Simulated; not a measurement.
# ZnIr2O4: structure and electronic properties, part 4 of 4

The task, for ZnIr2O4: relax cell and atoms, compute bands, density of states and charges and locate the band edges and the effective masses.

DFT PBE, scalar-relativistic, plane waves, PAW.

## (5) Seeking the band edges over the whole zone

File input.yaml:

```yaml
crystal:
  lattice:
    - [0.0, 4.3648232348, 4.3648232348]
    - [4.3648232348, 0.0, 4.3648232348]
    - [4.3648232348, 4.3648232348, 0.0]
  atoms:
    - { symbol: Zn, position: [0.75, 0.75, 0.75] }
    - { symbol: Zn, position: [0.5, 0.5, 0.5] }
    - { symbol: Ir, position: [0.125, 0.125, 0.625] }
    - { symbol: Ir, position: [0.125, 0.625, 0.125] }
    - { symbol: Ir, position: [0.625, 0.125, 0.125] }
    - { symbol: Ir, position: [0.125, 0.125, 0.125] }
    - { symbol: O, position: [0.3633454449, 0.3633454449, 0.9099636654] }
    - { symbol: O, position: [0.3633454449, 0.9099636654, 0.3633454449] }
    - { symbol: O, position: [0.9099636654, 0.3633454449, 0.3633454449] }
    - { symbol: O, position: [0.3633454449, 0.3633454449, 0.3633454449] }
    - { symbol: O, position: [0.8866545551, 0.8866545551, 0.3400363346] }
    - { symbol: O, position: [0.8866545551, 0.3400363346, 0.8866545551] }
    - { symbol: O, position: [0.3400363346, 0.8866545551, 0.8866545551] }
    - { symbol: O, position: [0.8866545551, 0.8866545551, 0.8866545551] }
basis:
  ecutwfc: 420
kpoints:
  mp_grid: { grid: [8, 8, 8] }
  band_path: { path: [VBM, CBM], npoints: 2 }
hamiltonian:
  xc: pbe
scf:
  occupations: { method: gaussian, width: 0.02 }
output:
  forces: false
  stress: false
  eigenvalues: true
checkpoint:
  read: start.run
  write: ck
  compress: false
  write_wavefunctions: false
  write_every: 100000
```

On the command line:

```
$ dft run input.yaml --threads 4 --pin off --max-ram 10240MiB --backend cpu --events-out ev --progress --plain --runs-dir out
```

The log of the run, shortened:

```text
[...]
SCF converged after 3 iterations
Free energy (F): -58907.943253 eV
[...]
E sigma→0 (E₀):  -58907.943253 eV
Fermi energy:    13.216056 eV
[...]
--- Band table (eV; the first three rows and the last of 29) ---
[...]
```

Run time: 12 s. Hardware: 4 threads of Arm Neoverse V2, shared host; peak memory 0.77 GiB.

start.run is the saved state of the run that this one goes on from.

## (6) Eigenvalues a small step from each edge

Changes to input.yaml since step 5:

```diff
@@ -24,3 +24,2 @@
   mp_grid: { grid: [8, 8, 8] }
-  band_path: { path: [VBM, CBM], npoints: 2 }
 hamiltonian:
@@ -33,2 +32,35 @@
   eigenvalues: true
+  eigenstates:
+    kpoints:
+      - [0.0, 0.5, 0.5]
+      - [0.0, 0.513893664, 0.513893664]
+      - [0.0, 0.486106336, 0.486106336]
+      - [0.013893664, 0.5, 0.513893664]
+      - [-0.013893664, 0.5, 0.486106336]
+      - [0.013893664, 0.513893664, 0.5]
+      - [-0.013893664, 0.486106336, 0.5]
+      - [0.009824304, 0.509824304, 0.519648608]
+      - [-0.009824304, 0.490175696, 0.480351392]
+      - [0.009824304, 0.519648608, 0.509824304]
+      - [-0.009824304, 0.480351392, 0.490175696]
+      - [0.019648608, 0.509824304, 0.509824304]
+      - [-0.019648608, 0.490175696, 0.490175696]
+      - [0.016043021, 0.516043021, 0.516043021]
+      - [-0.016043021, 0.483956979, 0.483956979]
+      - [0.0, 0.0, 0.0]
+      - [0.0, 0.013893664, 0.013893664]
+      - [0.0, -0.013893664, -0.013893664]
+      - [0.013893664, 0.0, 0.013893664]
+      - [-0.013893664, 0.0, -0.013893664]
+      - [0.013893664, 0.013893664, 0.0]
+      - [-0.013893664, -0.013893664, 0.0]
+      - [0.009824304, 0.009824304, 0.019648608]
+      - [-0.009824304, -0.009824304, -0.019648608]
+      - [0.009824304, 0.019648608, 0.009824304]
+      - [-0.009824304, -0.019648608, -0.009824304]
+      - [0.019648608, 0.009824304, 0.009824304]
+      - [-0.019648608, -0.009824304, -0.009824304]
+      - [0.016043021, 0.016043021, 0.016043021]
+      - [-0.016043021, -0.016043021, -0.016043021]
+    e_range: [-1.964599, 1.964599]
 checkpoint:
```

On the command line:

```
$ dft run input.yaml --threads 4 --pin off --max-ram 10240MiB --backend cpu --events-out ev --progress --plain --runs-dir out
```

The log of the run, shortened:

```text
[...]
NSCF: frozen V_eff on 30 k-points
SCF converged after 3 iterations
Free energy (F): -58907.943253 eV
[...]
E sigma→0 (E₀):  -58907.943253 eV
Fermi energy:    13.216056 eV
[...]
--- Band table (eV; the first three rows and the last of 29) ---
[...]
```

Run time: 10 s. Hardware: 4 threads of Arm Neoverse V2, shared host; peak memory 0.77 GiB.

The search puts the valence top at k = (0.000, 0.500, 0.500) and the conduction bottom at (0.000, 0.000, 0.000), 0.46 eV apart.

Effective masses from the curvature, by central differences over 0.02 1/Å, in electron masses along Cartesian directions (n/a: flat, of the wrong sign, or not an extremum):

```
 carrier  band     x     y     z  [110]  [101]  [011]  [111]
    hole    70  2.01  3.52  3.52   2.62   2.62   5.75   3.54
    hole    69  2.01  3.52  3.52   2.52   2.52   2.55   2.33
electron    71  0.37  0.37  0.37   0.37   0.37   0.37   0.37
```

Spin-orbit coupling is left out. With atoms this heavy it splits and remixes the bands at the edges, so these masses, of holes above all, would change.

## (7) Results

What follows sums up all 4 parts. Changes of volume or cell count from the first structure of part 1.

| quantity | value |
| --- | --- |
| relaxed cell (conventional) | a = 8.730 Å, b = 8.730 Å, c = 8.730 Å, α = 90.00°, β = 90.00°, γ = 90.00° |
| space group (0.01 Å) | Fd-3m (No. 227) |
| volume | 11.88 Å³/atom |
| formation energy (elements from runs with the same settings, not shown) | -0.63 eV/atom |
| gap | 0.46 eV, indirect on the path |
| gap over the zone | 0.46 eV, indirect |
| valence top, conduction bottom (fractional k) | (0.000, 0.500, 0.500), (0.000, 0.000, 0.000) |
| hole masses | 2.01 to 5.75 m0 along the directions sampled |
| electron masses | 0.37 to 0.37 m0 along the directions sampled |

Relaxation lowered the volume by 0.7 %. The gap is 0.46 eV, with the valence top at X and the conduction bottom at Γ on the path. Of the projected weight, the top eV of the valence band is Ir 5d (82 %), and the lowest eV of the conduction band Ir 5d (40 %) and Zn 4s (24 %). The curvatures give 0.37 m0 for electrons and 2.01 to 5.75 m0 for holes. These cover the sampled directions only. Spin-orbit coupling is left out, which matters for the bands of Ir.
